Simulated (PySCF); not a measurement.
# Pb⁻ (quartet) with other numerical set-ups

Which parts of the numerical set-up matter for Pb⁻ (quartet)? Each run edits the base script.

Computed with PySCF 2.14.0. Level: each script names its method and basis.

1 further run of the same task is left out (it didn't finish).

### Step 1. The atom

Pb⁻ (quartet): 1 atom, charge -1, spin multiplicity 4.

### Step 2. Base script

input.py reads:

```python
from pyscf import gto, dft

mol = gto.M(
    atom='Pb 0 0 0',
    basis='jorge-dzp-dkh',
    charge=-1,
    spin=3,
    verbose=4,
)
mf = dft.UKS(mol, xc='o3lyp')
mf = mf.sfx2c1e()
mf.kernel()
mf.analyze()
print('orbital energies (hartree):', [e[max(0, n-3):n+3].round(4) for e, n in zip(mf.mo_energy, mol.nelec)])
```

Started as:

```
$ OMP_NUM_THREADS=1 python input.py
```

Its log is not repeated here.

In short: E(SCF) = -20881.807290 Eh, 8 cycles, ⟨S²⟩ = 3.751.

The quartet is typed in the script; nothing here shows that it is the ground state.

### Step 3. X2c-tzvpall

Run 1 changes basis set: jorge-dzp-dkh → x2c-tzvpall.

input.py: that of step 2 with these lines changed.

```diff
@@ -4,3 +4,3 @@
     atom='Pb 0 0 0',
-    basis='jorge-dzp-dkh',
+    basis='x2c-tzvpall',
     charge=-1,
```

Started as:

```
$ OMP_NUM_THREADS=1 python input.py
```

What it wrote:

```text
PySCF version 2.14.0

[INPUT] verbose = 4
[INPUT] num. atoms = 1
[INPUT] num. electrons = 83
[INPUT] charge = -1
[INPUT] spin (= nelec alpha-beta = 2S) = 3
[INPUT] symmetry False subgroup None
[INPUT] Mole.unit = angstrom
[INPUT] Symbol           X                Y                Z      unit          X                Y                Z       unit  Magmom
[INPUT]  1 Pb     0.000000000000   0.000000000000   0.000000000000 AA    0.000000000000   0.000000000000   0.000000000000 Bohr   0.0

nuclear repulsion = 0
number of shells = 4
number of NR pGTOs = 219
number of NR cGTOs = 83
basis = x2c-tzvpall
ecp = {}

******** <class 'pyscf.x2c.sfx2c1e.sfX2C1eUKS'> ********
method = sfX2C1eUKS
initial guess = minao
damping factor = 0
level_shift factor = 0
DIIS = <class 'pyscf.scf.diis.CDIIS'>
diis_start_cycle = 1
diis_space = 8
diis_damp = 0
SCF conv_tol = 1e-09
SCF conv_tol_grad = None
SCF max_cycles = 50
direct_scf = True
direct_scf_tol = 1e-13
number electrons alpha = 43  beta = 40
XC library pyscf.dft.libxc version 7.0.0
    S. Lehtola, C. Steigemann, M. J.T. Oliveira, and M. A.L. Marques.,  SoftwareX 7, 1–5 (2018)
XC functionals = o3lyp
    W.-M. Hoe, A. J. Cohen, and N. C. Handy.,  Chem. Phys. Lett. 341, 319–328 (2001)
    A. J. Cohen and N. C. Handy.,  Mol. Phys. 99, 607 (2001)
radial grids:
    Treutler-Ahlrichs [JCP 102, 346 (1995); DOI:10.1063/1.469408] (M4) radial grids

becke partition: Becke, JCP 88, 2547 (1988); DOI:10.1063/1.454033
pruning grids: <function nwchem_prune>
grids dens level: 3
symmetrized grids: False
atomic radii adjust function: <function treutler_atomic_radii_adjust>
small_rho_cutoff = 0

******** <class 'pyscf.x2c.sfx2c1e.SpinFreeX2CHelper'> ********
approx = 1e
xuncontract = 1
Set gradient conv threshold to 3.16228e-05
tot grids = 23232
init E= -20895.3363625024
[... the frontier-level lines of each cycle are left out ...]

cycle= 1 E= -20895.5527607017  delta_E= -0.216  |g|= 0.171  |ddm|= 1.28
cycle= 2 E= -20895.5587289644  delta_E= -0.00597  |g|= 0.242  |ddm|= 0.956
cycle= 3 E= -20895.5734616908  delta_E= -0.0147  |g|= 0.0224  |ddm|= 0.309
cycle= 4 E= -20895.5737816906  delta_E= -0.00032  |g|= 0.00394  |ddm|= 0.0871
cycle= 5 E= -20895.5737853832  delta_E= -3.69e-06  |g|= 0.000193  |ddm|= 0.0056
cycle= 6 E= -20895.5737854099  delta_E= -2.68e-08  |g|= 2.7e-05  |ddm|= 0.000799
cycle= 7 E= -20895.5737854104  delta_E= -4.8e-10  |g|= 3.2e-06  |ddm|= 0.000115
Extra cycle  E= -20895.5737854104  delta_E=    0  |g|= 3.52e-06  |ddm|= 1.5e-05
converged SCF energy = -20895.5737854104  <S^2> = 3.7521388  2S+1 = 4.0010692
**** SCF Summaries ****
Total Energy =                      -20895.573785410404525
Nuclear Repulsion Energy =               0.000000000000000
One-electron Energy =               -28599.245201409492438
Two-electron Energy =                 7703.671415999087003
Two-electron Coulomb Energy =         8104.418527378145882
DFT Exchange-Correlation Energy =     -400.747111379058765
**** MO energy ****
                             alpha | beta                alpha | beta
MO #1   energy= -3229.32737814534  | -3229.32644570336  occ= 1 | 1
MO #2   energy= -578.322315722588  | -578.322087804548  occ= 1 | 1
MO #3   energy= -498.546450088781  | -498.545778929311  occ= 1 | 1
MO #4   energy= -498.546450088775  | -498.545778929304  occ= 1 | 1
MO #5   energy= -498.546450088763  | -498.545778929288  occ= 1 | 1
MO #6   energy= -139.06157483836   | -139.060997393927  occ= 1 | 1
MO #7   energy= -116.03053695939   | -116.029793289678  occ= 1 | 1
MO #8   energy= -116.030536959308  | -116.029793289599  occ= 1 | 1
MO #9   energy= -116.03053695929   | -116.029793289578  occ= 1 | 1
MO #10  energy= -91.4164093290865  | -91.4159316498347  occ= 1 | 1
MO #11  energy= -91.4164093290791  | -91.4159316498273  occ= 1 | 1
MO #12  energy= -91.4164093290732  | -91.4159316498204  occ= 1 | 1
MO #13  energy= -91.4164093290606  | -91.4159316498061  occ= 1 | 1
MO #14  energy= -91.4164093290519  | -91.4159316497984  occ= 1 | 1
MO #15  energy= -31.4618924030287  | -31.4609634950984  occ= 1 | 1
MO #16  energy= -23.8505538752629  | -23.8494635444424  occ= 1 | 1
MO #17  energy= -23.8505538752348  | -23.8494635444097  occ= 1 | 1
MO #18  energy= -23.8505538751889  | -23.8494635443616  occ= 1 | 1
MO #19  energy= -14.7274892640195  | -14.7265209375059  occ= 1 | 1
MO #20  energy= -14.7274892639999  | -14.7265209374908  occ= 1 | 1
MO #21  energy= -14.7274892639827  | -14.7265209374714  occ= 1 | 1
MO #22  energy= -14.7274892639756  | -14.7265209374609  occ= 1 | 1
MO #23  energy= -14.7274892639461  | -14.7265209374283  occ= 1 | 1
MO #24  energy= -5.13804259964286  | -5.13602846319673  occ= 1 | 1
MO #25  energy= -4.782665714772    | -4.78158774127207  occ= 1 | 1
MO #26  energy= -4.78266571472149  | -4.78158774122268  occ= 1 | 1
MO #27  energy= -4.78266571470852  | -4.78158774121001  occ= 1 | 1
MO #28  energy= -4.7826657147031   | -4.78158774120419  occ= 1 | 1
MO #29  energy= -4.78266571470027  | -4.78158774120044  occ= 1 | 1
MO #30  energy= -4.78266571468923  | -4.78158774118739  occ= 1 | 1
MO #31  energy= -4.78266571465998  | -4.7815877411577   occ= 1 | 1
MO #32  energy= -3.00553264344291  | -3.00443463163302  occ= 1 | 1
MO #33  energy= -3.00553264339177  | -3.00443463157146  occ= 1 | 1
MO #34  energy= -3.00553264333427  | -3.00443463150623  occ= 1 | 1
MO #35  energy= -0.565190989515426 | -0.558606984614233 occ= 1 | 1
MO #36  energy= -0.56519098951159  | -0.558606984612104 occ= 1 | 1
MO #37  energy= -0.565190989473234 | -0.558606984559968 occ= 1 | 1
MO #38  energy= -0.56519098943869  | -0.558606984504798 occ= 1 | 1
MO #39  energy= -0.565190989426371 | -0.55860698449739  occ= 1 | 1
MO #40  energy= -0.235415416381155 | -0.176291499288714 occ= 1 | 1
MO #41  energy= 0.0574707409364561 | 0.129303954450566  occ= 1 | 0
MO #42  energy= 0.0574707415557678 | 0.129303955252285  occ= 1 | 0
MO #43  energy= 0.0574707420976565 | 0.129303955971459  occ= 1 | 0
MO #44  energy= 0.363286545904792  | 0.409429563786149  occ= 0 | 0
MO #45  energy= 0.363286545911967  | 0.409429563794936  occ= 0 | 0
MO #46  energy= 0.363286545958358  | 0.409429563811514  occ= 0 | 0
MO #47  energy= 0.36328654599341   | 0.409429563817396  occ= 0 | 0
MO #48  energy= 0.36328654600869   | 0.409429563825297  occ= 0 | 0
MO #49  energy= 0.385646202896674  | 0.413370823827589  occ= 0 | 0
MO #50  energy= 0.387598153724663  | 0.413370824731135  occ= 0 | 0
MO #51  energy= 0.387598154758388  | 0.413370825564741  occ= 0 | 0
MO #52  energy= 0.387598155722672  | 0.415189301187294  occ= 0 | 0
MO #53  energy= 0.873814173481655  | 0.933155997229151  occ= 0 | 0
MO #54  energy= 0.873814173489552  | 0.933155997253851  occ= 0 | 0
MO #55  energy= 0.873814173500407  | 0.933155997294263  occ= 0 | 0
MO #56  energy= 0.873814173513699  | 0.933155997308124  occ= 0 | 0
MO #57  energy= 0.873814173517227  | 0.933155997337051  occ= 0 | 0
MO #58  energy= 0.873814173522334  | 0.933155997382672  occ= 0 | 0
MO #59  energy= 0.873814173554726  | 0.933155997388702  occ= 0 | 0
MO #60  energy= 1.6536025458091    | 1.6857266014259    occ= 0 | 0
MO #61  energy= 1.6536025458195    | 1.68572660144464   occ= 0 | 0
MO #62  energy= 1.65360254582218   | 1.68572660148971   occ= 0 | 0
MO #63  energy= 1.65360254582981   | 1.68572660155507   occ= 0 | 0
MO #64  energy= 1.6536025458305    | 1.68572660155876   occ= 0 | 0
MO #65  energy= 1.96432191819346   | 1.98899557013753   occ= 0 | 0
MO #66  energy= 1.96432191839617   | 1.98899557038327   occ= 0 | 0
MO #67  energy= 1.96432191847337   | 1.9889955704925    occ= 0 | 0
MO #68  energy= 2.33394413551232   | 2.34828736177775   occ= 0 | 0
MO #69  energy= 2.33394413553262   | 2.34828736181471   occ= 0 | 0
MO #70  energy= 2.33394413555241   | 2.3482873618355    occ= 0 | 0
MO #71  energy= 2.33394413556841   | 2.34828736184939   occ= 0 | 0
MO #72  energy= 2.33394413558302   | 2.34828736186625   occ= 0 | 0
MO #73  energy= 2.33394413560435   | 2.34828736190183   occ= 0 | 0
MO #74  energy= 2.33394413564807   | 2.34828736194156   occ= 0 | 0
MO #75  energy= 5.19860495941173   | 5.2065894728015    occ= 0 | 0
MO #76  energy= 7.67113883956758   | 7.67751553025788   occ= 0 | 0
MO #77  energy= 7.67113883957471   | 7.67751553026722   occ= 0 | 0
MO #78  energy= 7.67113883959938   | 7.67751553030451   occ= 0 | 0
MO #79  energy= 7.67113883961985   | 7.67751553032892   occ= 0 | 0
MO #80  energy= 7.67113883963801   | 7.67751553035103   occ= 0 | 0
MO #81  energy= 45.1713353559858   | 45.1729410151011   occ= 0 | 0
MO #82  energy= 241.13040539939    | 241.131099755883   occ= 0 | 0
MO #83  energy= 3903.04026336059   | 3903.04072963478   occ= 0 | 0

To work with the spin densities directly, `use mulliken_meta_spin()` only printing them here.

WARN: Weak orthogonality for localized orbitals 4.686698140032349e-08

 ** Mulliken spin pop alpha/beta on meta-lowdin orthogonal AOs **
 ** Mulliken Spin Density (per AO)  **
spin_pop of  0 Pb 1s       -0.00000
spin_pop of  0 Pb 2s       -0.00000
spin_pop of  0 Pb 3s       -0.00000
spin_pop of  0 Pb 4s       -0.00000
spin_pop of  0 Pb 5s       -0.00002
spin_pop of  0 Pb 6s        0.00054
spin_pop of  0 Pb 7s       -0.00057
spin_pop of  0 Pb 8s        0.00004
spin_pop of  0 Pb 9s        0.00003
spin_pop of  0 Pb 10s       -0.00002
spin_pop of  0 Pb 11s        0.00000
spin_pop of  0 Pb 2px       0.00000
spin_pop of  0 Pb 2py       0.00000
spin_pop of  0 Pb 2pz       0.00000
spin_pop of  0 Pb 3px       0.00000
spin_pop of  0 Pb 3py       0.00000
spin_pop of  0 Pb 3pz       0.00000
spin_pop of  0 Pb 4px       0.00000
spin_pop of  0 Pb 4py       0.00000
spin_pop of  0 Pb 4pz       0.00000
spin_pop of  0 Pb 5px       0.00004
spin_pop of  0 Pb 5py       0.00004
spin_pop of  0 Pb 5pz       0.00004
spin_pop of  0 Pb 6px       0.99354
spin_pop of  0 Pb 6py       0.99354
spin_pop of  0 Pb 6pz       0.99354
spin_pop of  0 Pb 7px       0.00617
spin_pop of  0 Pb 7py       0.00617
spin_pop of  0 Pb 7pz       0.00617
spin_pop of  0 Pb 8px       0.00024
spin_pop of  0 Pb 8py       0.00024
spin_pop of  0 Pb 8pz       0.00024
spin_pop of  0 Pb 3dxy     -0.00000
spin_pop of  0 Pb 3dyz     -0.00000
spin_pop of  0 Pb 3dz^2    -0.00000
spin_pop of  0 Pb 3dxz     -0.00000
spin_pop of  0 Pb 3dx2-y2   -0.00000
spin_pop of  0 Pb 4dxy     -0.00000
spin_pop of  0 Pb 4dyz     -0.00000
spin_pop of  0 Pb 4dz^2    -0.00000
spin_pop of  0 Pb 4dxz     -0.00000
spin_pop of  0 Pb 4dx2-y2   -0.00000
spin_pop of  0 Pb 5dxy     -0.00046
spin_pop of  0 Pb 5dyz     -0.00046
spin_pop of  0 Pb 5dz^2    -0.00046
spin_pop of  0 Pb 5dxz     -0.00046
spin_pop of  0 Pb 5dx2-y2   -0.00046
spin_pop of  0 Pb 6dxy      0.00042
spin_pop of  0 Pb 6dyz      0.00042
spin_pop of  0 Pb 6dz^2     0.00042
spin_pop of  0 Pb 6dxz      0.00042
spin_pop of  0 Pb 6dx2-y2    0.00042
spin_pop of  0 Pb 7dxy      0.00002
spin_pop of  0 Pb 7dyz      0.00002
spin_pop of  0 Pb 7dz^2     0.00002
spin_pop of  0 Pb 7dxz      0.00002
spin_pop of  0 Pb 7dx2-y2    0.00002
spin_pop of  0 Pb 8dxy      0.00002
spin_pop of  0 Pb 8dyz      0.00002
spin_pop of  0 Pb 8dz^2     0.00002
spin_pop of  0 Pb 8dxz      0.00002
spin_pop of  0 Pb 8dx2-y2    0.00002
spin_pop of  0 Pb 4f-3      0.00000
spin_pop of  0 Pb 4f-2      0.00000
spin_pop of  0 Pb 4f-1      0.00000
spin_pop of  0 Pb 4f+0      0.00000
spin_pop of  0 Pb 4f+1      0.00000
spin_pop of  0 Pb 4f+2      0.00000
spin_pop of  0 Pb 4f+3      0.00000
spin_pop of  0 Pb 5f-3     -0.00000
spin_pop of  0 Pb 5f-2     -0.00000
spin_pop of  0 Pb 5f-1     -0.00000
spin_pop of  0 Pb 5f+0     -0.00000
spin_pop of  0 Pb 5f+1     -0.00000
spin_pop of  0 Pb 5f+2     -0.00000
spin_pop of  0 Pb 5f+3     -0.00000
spin_pop of  0 Pb 6f-3     -0.00000
spin_pop of  0 Pb 6f-2     -0.00000
spin_pop of  0 Pb 6f-1     -0.00000
spin_pop of  0 Pb 6f+0     -0.00000
spin_pop of  0 Pb 6f+1     -0.00000
spin_pop of  0 Pb 6f+2     -0.00000
spin_pop of  0 Pb 6f+3     -0.00000
 ** Mulliken Spin Density (per atom)  **
spin density of  0 Pb =      3.00000

WARN: Weak orthogonality for localized orbitals 4.686698140032349e-08

 ** Mulliken pop alpha/beta on meta-lowdin orthogonal AOs **
 ** Mulliken pop       alpha | beta **
pop of  0 Pb 1s        1.00000 | 1.00000
pop of  0 Pb 2s        1.00000 | 1.00000
pop of  0 Pb 3s        1.00000 | 1.00000
pop of  0 Pb 4s        0.99999 | 0.99999
pop of  0 Pb 5s        0.99978 | 0.99980
pop of  0 Pb 6s        0.99990 | 0.99936
pop of  0 Pb 7s        0.00013 | 0.00070
pop of  0 Pb 8s        0.00008 | 0.00005
pop of  0 Pb 9s        0.00008 | 0.00006
pop of  0 Pb 10s        0.00002 | 0.00004
pop of  0 Pb 11s        0.00001 | 0.00001
pop of  0 Pb 2px       1.00000 | 1.00000
pop of  0 Pb 2py       1.00000 | 1.00000
pop of  0 Pb 2pz       1.00000 | 1.00000
pop of  0 Pb 3px       1.00000 | 1.00000
pop of  0 Pb 3py       1.00000 | 1.00000
pop of  0 Pb 3pz       1.00000 | 1.00000
pop of  0 Pb 4px       1.00000 | 1.00000
pop of  0 Pb 4py       1.00000 | 1.00000
pop of  0 Pb 4pz       1.00000 | 1.00000
pop of  0 Pb 5px       0.99992 | 0.99987
pop of  0 Pb 5py       0.99992 | 0.99987
pop of  0 Pb 5pz       0.99992 | 0.99987
pop of  0 Pb 6px       0.99359 | 0.00005
pop of  0 Pb 6py       0.99359 | 0.00005
pop of  0 Pb 6pz       0.99359 | 0.00005
pop of  0 Pb 7px       0.00622 | 0.00005
pop of  0 Pb 7py       0.00622 | 0.00005
pop of  0 Pb 7pz       0.00622 | 0.00005
pop of  0 Pb 8px       0.00028 | 0.00003
pop of  0 Pb 8py       0.00028 | 0.00003
pop of  0 Pb 8pz       0.00028 | 0.00003
pop of  0 Pb 3dxy      1.00000 | 1.00000
pop of  0 Pb 3dyz      1.00000 | 1.00000
pop of  0 Pb 3dz^2     1.00000 | 1.00000
pop of  0 Pb 3dxz      1.00000 | 1.00000
pop of  0 Pb 3dx2-y2    1.00000 | 1.00000
pop of  0 Pb 4dxy      1.00000 | 1.00000
pop of  0 Pb 4dyz      1.00000 | 1.00000
pop of  0 Pb 4dz^2     1.00000 | 1.00000
pop of  0 Pb 4dxz      1.00000 | 1.00000
pop of  0 Pb 4dx2-y2    1.00000 | 1.00000
pop of  0 Pb 5dxy      0.99947 | 0.99993
pop of  0 Pb 5dyz      0.99947 | 0.99993
pop of  0 Pb 5dz^2     0.99947 | 0.99993
pop of  0 Pb 5dxz      0.99947 | 0.99993
pop of  0 Pb 5dx2-y2    0.99947 | 0.99993
pop of  0 Pb 6dxy      0.00046 | 0.00004
pop of  0 Pb 6dyz      0.00046 | 0.00004
pop of  0 Pb 6dz^2     0.00046 | 0.00004
pop of  0 Pb 6dxz      0.00046 | 0.00004
pop of  0 Pb 6dx2-y2    0.00046 | 0.00004
pop of  0 Pb 7dxy      0.00002 | 0.00000
pop of  0 Pb 7dyz      0.00002 | 0.00000
pop of  0 Pb 7dz^2     0.00002 | 0.00000
pop of  0 Pb 7dxz      0.00002 | 0.00000
pop of  0 Pb 7dx2-y2    0.00002 | 0.00000
pop of  0 Pb 8dxy      0.00005 | 0.00003
pop of  0 Pb 8dyz      0.00005 | 0.00003
pop of  0 Pb 8dz^2     0.00005 | 0.00003
pop of  0 Pb 8dxz      0.00005 | 0.00003
pop of  0 Pb 8dx2-y2    0.00005 | 0.00003
pop of  0 Pb 4f-3      0.99999 | 0.99999
pop of  0 Pb 4f-2      0.99999 | 0.99999
pop of  0 Pb 4f-1      0.99999 | 0.99999
pop of  0 Pb 4f+0      0.99999 | 0.99999
pop of  0 Pb 4f+1      0.99999 | 0.99999
pop of  0 Pb 4f+2      0.99999 | 0.99999
pop of  0 Pb 4f+3      0.99999 | 0.99999
pop of  0 Pb 5f-3      0.00001 | 0.00001
pop of  0 Pb 5f-2      0.00001 | 0.00001
pop of  0 Pb 5f-1      0.00001 | 0.00001
pop of  0 Pb 5f+0      0.00001 | 0.00001
pop of  0 Pb 5f+1      0.00001 | 0.00001
pop of  0 Pb 5f+2      0.00001 | 0.00001
pop of  0 Pb 5f+3      0.00001 | 0.00001
pop of  0 Pb 6f-3      0.00000 | 0.00000
pop of  0 Pb 6f-2      0.00000 | 0.00000
pop of  0 Pb 6f-1      0.00000 | 0.00000
pop of  0 Pb 6f+0      0.00000 | 0.00000
pop of  0 Pb 6f+1      0.00000 | 0.00000
pop of  0 Pb 6f+2      0.00000 | 0.00000
pop of  0 Pb 6f+3      0.00000 | 0.00000
In total            43.00000 | 40.00000
 ** Mulliken atomic charges   ( Nelec_alpha | Nelec_beta ) **
charge of  0Pb =     -1.00000  (    43.00000     40.00000 )
Dipole moment(X, Y, Z, Debye): -0.00000, -0.00000, -0.00000
orbital energies (hartree): [array([0.0575, 0.0575, 0.0575, 0.3633, 0.3633, 0.3633]), array([-0.5586, -0.5586, -0.1763,  0.1293,  0.1293,  0.1293])]
```

Run time: 12 s. Hardware: 1 thread of Intel Xeon Platinum 8488C, shared host; peak memory 0.25 GiB.

Result: E(SCF) = -20895.573785 Eh, 7 cycles, ⟨S²⟩ = 3.752.

(Part 1 of 3 ends here.)
